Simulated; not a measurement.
# Rb: a listed cell, distorted in several ways, part 2 of 2

Aim: see how energy, forces, stress and gap of Rb answer to random distortions, further strains and shifts, swapped elements, other functionals. Nothing is relaxed unless a step says so.

DFT PBEsol, scalar-relativistic, plane waves, PAW. The steps go on from the part before.

**6. One element swapped, cell strained: Rb → Cs**

File input.yaml:

```yaml
crystal:
  lattice:
    - [0.0, 3.9402981172, 3.9402981172]
    - [3.9402981172, 0.0, 3.9402981172]
    - [3.9402981172, 3.9402981172, 0.0]
  atoms:
    - { symbol: Cs, position: [0.0, 0.0, 0.0] }
basis:
  ecutwfc: 420
kpoints:
  mp_grid: { grid: [10, 10, 10] }
hamiltonian:
  xc: pbesol
scf:
  occupations: { method: gaussian, width: 0.1 }
output:
  forces: true
  stress: true
  eigenvalues: true
```

Command:

```
$ dft run input.yaml --threads 1 --pin off --max-ram 1331MiB --backend cpu --events-out ev --progress --plain --runs-dir out
```

Standard output (excerpt; [...] marks lines left out):

```text
Warning: RAYON_NUM_THREADS=1 ignored (pool sized by the plan → 1); use --threads N
[...]
Pseudopotentials: kind: paw
Pseudopotential: Cs, paw, valence charge 9, recommended cutoff 420 eV (normal), Cs.paw
Functional definition: PBEsol
[...]
Crystal: 1 atoms, lattice volume = 122.354 Å³
Basis set: ecut = 420 eV, 2421 PW (Γ), exchange–correlation on 80×80×80 points (8 copies of the dense FFT grid, shifted against one another)
Bands: 9, of which v1, the nominal top of the filled ones, is band 5 counted from 1 (4 counted from 0)
Symmetry: 48 space group operations
Space group: Fm-3m (ITA 225), of the structure as read, at distance tolerance 5.0e-5 Å
k-points: 47 of 1000
[...]
SCF iter   1: F=—  HF=-5585.787934 eV  |F-HF|=—  |Δ(HF+E_count)|=         —  Δρ=4.19e-4  dr2=1.33e-4  ethr=1.77e-3  ⟨swp⟩=6.1  Hψ=3476  notcnv=0
[...]
SCF iter   6: F=-5585.788413 eV  HF=-5585.788413 eV  |F-HF|=4.72e-10  |Δ(HF+E_count)|=   3.35e-8  Δρ=1.31e-6  dr2=3.25e-9  ethr=6.46e-10  ⟨swp⟩=3.6  Hψ=1656  notcnv=0
[...]
SCF converged after 6 iterations
Free energy (F): -5585.788413 eV
[...]
E sigma→0 (E₀):  -5585.784773 eV
Entropy (-TS):   -0.007280 eV (-7.280 meV/atom)
Fermi energy:    1.878243 eV
[...]
--- Forces (eV/Å), atoms counted from 1 ---
  atom   1  Cs    -0.00000000    -0.00000000     0.00000000
[...]
--- Stress (GPa, compression-positive) ---
       -0.191097      -0.000000      -0.000000
       -0.000000      -0.191097      -0.000000
       -0.000000      -0.000000      -0.191097
  P = ⅓ Tr σ = -0.1911 GPa (-1.911 kbar)
--- Band table (eV; the first three rows and the last of 47) ---
  k-point 0: bands = ["-21.9897", "-8.7147", "-8.7147", "-8.7147", "0.2758", "4.3179", "4.3179", "4.3179", "5.3533"]
[...]
```

Wall time 6.3 s (1 thread of an x86-64 CPU, shared host); peak memory 0.41 GiB.

**7. Random moves and strain, cell strained**

The change: strain xx, yy, zz, yz, xz, xy = -1.6, -3.5, -2.5, +0.0, -0.9, -0.1 %.

File input.yaml:

```yaml
crystal:
  lattice:
    - [-0.0343241124, 3.5119427238, 3.5505619002]
    - [3.5507438944, -0.0025479193, 3.518785707]
    - [3.5792441914, 3.5086668276, -0.0310482162]
  atoms:
    - { symbol: Rb, position: [0.0, 0.0, 0.0] }
basis:
  ecutwfc: 420
kpoints:
  mp_grid: { grid: [10, 10, 10] }
hamiltonian:
  xc: pbesol
scf:
  occupations: { method: gaussian, width: 0.1 }
output:
  forces: true
  stress: true
  eigenvalues: true
```

Command:

```
$ dft run input.yaml --threads 1 --pin off --max-ram 1331MiB --backend cpu --events-out ev --progress --plain --runs-dir out
```

Standard output (excerpt; [...] marks lines left out):

```text
Warning: RAYON_NUM_THREADS=1 ignored (pool sized by the plan → 1); use --threads N
[...]
[... 3 set-up lines as earlier in the session ...]
[...]
Crystal: 1 atoms, lattice volume = 89.309 Å³
Basis set: ecut = 420 eV, 1765 PW (Γ), exchange–correlation on 72×72×72 points (8 copies of the dense FFT grid, shifted against one another)
Bands: 9, of which v1, the nominal top of the filled ones, is band 5 counted from 1 (4 counted from 0)
Symmetry: 2 space group operations
Space group: P-1 (ITA 2), of the structure as read, at distance tolerance 4.5e-5 Å
k-points: 504 of 1000
[...]
SCF iter   1: F=—  HF=-3216.993433 eV  |F-HF|=—  |Δ(HF+E_count)|=         —  Δρ=5.85e-4  dr2=1.24e-4  ethr=1.77e-3  ⟨swp⟩=7.4  Hψ=38508  notcnv=0
[...]
SCF iter   6: F=-3216.994178 eV  HF=-3216.994178 eV  |F-HF|=9.75e-10  |Δ(HF+E_count)|=   6.22e-8  Δρ=3.11e-6  dr2=1.88e-8  ethr=1.11e-9  ⟨swp⟩=6.6  Hψ=23521  notcnv=0
[...]
SCF converged after 6 iterations
Free energy (F): -3216.994178 eV
[...]
E sigma→0 (E₀):  -3216.991702 eV
Entropy (-TS):   -0.004953 eV (-4.953 meV/atom)
Fermi energy:    1.922499 eV
[...]
--- Forces (eV/Å), atoms counted from 1 ---
  atom   1  Rb     0.00000000     0.00000000     0.00000000
[...]
--- Stress (GPa, compression-positive) ---
       -0.086537       0.003072       0.033072
        0.003072      -0.078209      -0.000645
        0.033072      -0.000645      -0.081457
  P = ⅓ Tr σ = -0.0821 GPa (-0.821 kbar)
--- Band table (eV; the first three rows and the last of 504) ---
  k-point 0: bands = ["-26.8871", "-10.9319", "-10.9309", "-10.9303", "-0.0481", "5.4849", "5.6010", "5.6164", "6.8631"]
[...]
```

Wall time 38 s (1 thread of an x86-64 CPU, shared host); peak memory 0.68 GiB.

**8. A distortion of lower symmetry**

What differs from the listed cell: strain xx, yy, zz, yz, xz, xy = +3.9, +3.9, +3.9, -1.0, -1.0, +1.0 %.

File input.yaml:

```yaml
crystal:
  lattice:
    - [0.0, 3.7452229323, 3.7452229323]
    - [3.7452229323, 0.0, 3.7452229323]
    - [3.8180206257, 3.8180206257, -0.0727976934]
  atoms:
    - { symbol: Rb, position: [0.0, 0.0, 0.0] }
basis:
  ecutwfc: 420
kpoints:
  mp_grid: { grid: [9, 9, 8] }
hamiltonian:
  xc: pbesol
scf:
  occupations: { method: gaussian, width: 0.1 }
output:
  forces: true
  stress: true
  eigenvalues: true
```

Command:

```
$ dft run input.yaml --threads 1 --pin off --max-ram 1331MiB --backend cpu --events-out ev --progress --plain --runs-dir out
```

Standard output (excerpt; [...] marks lines left out):

```text
Warning: crystal.symmetry: narrowed to the stabiliser of the k-point mesh — unitary ops 12 → 4; excluded 8 operations that carry a point of the 9×9×8 mesh (shift [0, 0, 0]) off the mesh (the run samples exactly the mesh kpoints.mp_grid names, as under crystal.symmetry.detect: false, and [...]
Warning: RAYON_NUM_THREADS=1 ignored (pool sized by the plan → 1); use --threads N
[...]
[... 3 set-up lines as earlier in the session ...]
[...]
Crystal: 1 atoms, lattice volume = 108.130 Å³
Basis set: ecut = 420 eV, 2109 PW (Γ), exchange–correlation on 72×72×80 points (8 copies of the dense FFT grid, shifted against one another)
Bands: 9, of which v1, the nominal top of the filled ones, is band 5 counted from 1 (4 counted from 0)
[... 1 set-up line as earlier in the session ...]
k-points: 185 of 648
[...]
SCF iter   1: F=—  HF=-3216.961655 eV  |F-HF|=—  |Δ(HF+E_count)|=         —  Δρ=5.74e-4  dr2=1.55e-4  ethr=1.77e-3  ⟨swp⟩=7.9  Hψ=14346  notcnv=0
[...]
SCF iter   6: F=-3216.962560 eV  HF=-3216.962560 eV  |F-HF|=5.78e-9  |Δ(HF+E_count)|=   6.93e-8  Δρ=2.49e-6  dr2=1.12e-8  ethr=1.11e-9  ⟨swp⟩=6.8  Hψ=8904  notcnv=0
[...]
SCF converged after 6 iterations
Free energy (F): -3216.962560 eV
[...]
E sigma→0 (E₀):  -3216.960712 eV
Entropy (-TS):   -0.003695 eV (-3.695 meV/atom)
Fermi energy:    1.241880 eV
[...]
--- Forces (eV/Å), atoms counted from 1 ---
  atom   1  Rb    -0.00000000     0.00000000    -0.00000000
[...]
--- Stress (GPa, compression-positive) ---
       -0.422377      -0.001948       0.009326
       -0.001948      -0.422377       0.009326
        0.009326       0.009326      -0.451519
  P = ⅓ Tr σ = -0.4321 GPa (-4.321 kbar)
--- Band table (eV; the first three rows and the last of 185) ---
  k-point 0: bands = ["-27.7350", "-11.7922", "-11.7903", "-11.7903", "-0.5220", "4.5503", "4.7317", "4.7318", "5.8622"]
[...]
```

Wall time 17 s (1 thread of an x86-64 CPU, shared host); peak memory 0.49 GiB.

**9. Another functional, on a distorted cell: PBE**

Against the listed cell: strain xx, yy, zz, yz, xz, xy = -3.4, -3.4, -3.4, +0.0, +0.0, +0.0 %.

File input.yaml:

```yaml
crystal:
  lattice:
    - [0.0, 3.5157282039, 3.5157282039]
    - [3.5157282039, 0.0, 3.5157282039]
    - [3.5157282039, 3.5157282039, 0.0]
  atoms:
    - { symbol: Rb, position: [0.0, 0.0, 0.0] }
basis:
  ecutwfc: 420
kpoints:
  mp_grid: { grid: [10, 10, 10] }
hamiltonian:
  xc: pbe
scf:
  occupations: { method: gaussian, width: 0.1 }
output:
  forces: true
  stress: true
  eigenvalues: true
  populations: true
```

Command:

```
$ dft run input.yaml --threads 1 --pin off --max-ram 1331MiB --backend cpu --events-out ev --progress --plain --runs-dir out
```

Standard output (excerpt; [...] marks lines left out):

```text
Warning: RAYON_NUM_THREADS=1 ignored (pool sized by the plan → 1); use --threads N
[...]
[... 2 set-up lines as earlier in the session ...]
Functional definition: PBE
[...]
Crystal: 1 atoms, lattice volume = 86.911 Å³
Basis set: ecut = 420 eV, 1687 PW (Γ), exchange–correlation on 72×72×72 points (8 copies of the dense FFT grid, shifted against one another)
Bands: 9, of which v1, the nominal top of the filled ones, is band 5 counted from 1 (4 counted from 0)
[... 1 set-up line as earlier in the session ...]
Space group: Fm-3m (ITA 225), of the structure as read, at distance tolerance 4.4e-5 Å
k-points: 47 of 1000
[...]
SCF iter   1: F=—  HF=-3267.349568 eV  |F-HF|=—  |Δ(HF+E_count)|=         —  Δρ=1.73e-4  dr2=2.90e-5  ethr=1.77e-3  ⟨swp⟩=7.2  Hψ=3536  notcnv=0
[...]
SCF iter   6: F=-3267.350153 eV  HF=-3267.350153 eV  |F-HF|=3.42e-9  |Δ(HF+E_count)|=   8.44e-8  Δρ=6.55e-6  dr2=4.18e-8  ethr=1.11e-9  ⟨swp⟩=6.7  Hψ=2209  notcnv=0
[...]
SCF converged after 6 iterations
Free energy (F): -3267.350153 eV
[...]
E sigma→0 (E₀):  -3267.347630 eV
Entropy (-TS):   -0.005046 eV (-5.046 meV/atom)
Fermi energy:    2.109743 eV
[...]
--- Forces (eV/Å), atoms counted from 1 ---
  atom   1  Rb    -0.00000000    -0.00000000     0.00000000
[...]
--- Stress (GPa, compression-positive) ---
        0.156386      -0.000000      -0.000000
       -0.000000       0.156386      -0.000000
       -0.000000      -0.000000       0.156386
  P = ⅓ Tr σ = 0.1564 GPa (1.564 kbar)
--- Band table (eV; the first three rows and the last of 47) ---
  k-point 0: bands = ["-26.7344", "-10.7733", "-10.7733", "-10.7733", "0.1051", "5.7713", "5.7713", "5.7713", "7.1501"]
[...]
--- Löwdin populations: 1 site ---
  site symbol       q [e]
     0     Rb      8.9718
  spilling = 0.003138 (of n_electrons = 9.000000)
```

Wall time 5.7 s (1 thread of an x86-64 CPU, shared host); peak memory 0.34 GiB.

Per atom:

```csv
atom,Löwdin electrons
Rb1,8.97
```

**10. All points side by side**

What follows sums up all 2 parts.

```
step                                          case  energy (meV/atom)  pressure (GPa)  largest force (eV/Å)  gap on the mesh (eV)
   2                a distortion of lower symmetry               +0.0            -0.4                  0.00                  0.00
   4  another functional, on a distorted cell: LDA                n/a            -0.5                  0.00                  0.00
   6   one element swapped, cell strained: Rb → Cs                n/a            -0.2                  0.00                  0.00
   7        random moves and strain, cell strained             -33.4*            -0.1                  0.00                  0.00
   8                a distortion of lower symmetry              -2.4*            -0.4                  0.00                  0.00
   9  another functional, on a distorted cell: PBE                n/a             0.2                  0.00                  0.00
```

Energies are counted from step 2, with the smearing taken to zero; a star marks another k mesh, which can shift energies by itself, so starred rows don't rank against the others. Other atoms or functionals have another zero of energy (n/a). A gap of 0.00 means none on the mesh at this level.

**Reading.** With one atom in the cell, moving it shifts the whole crystal, so no force arises from that. The distorted cells of the listed formula and level show no gap on the mesh.
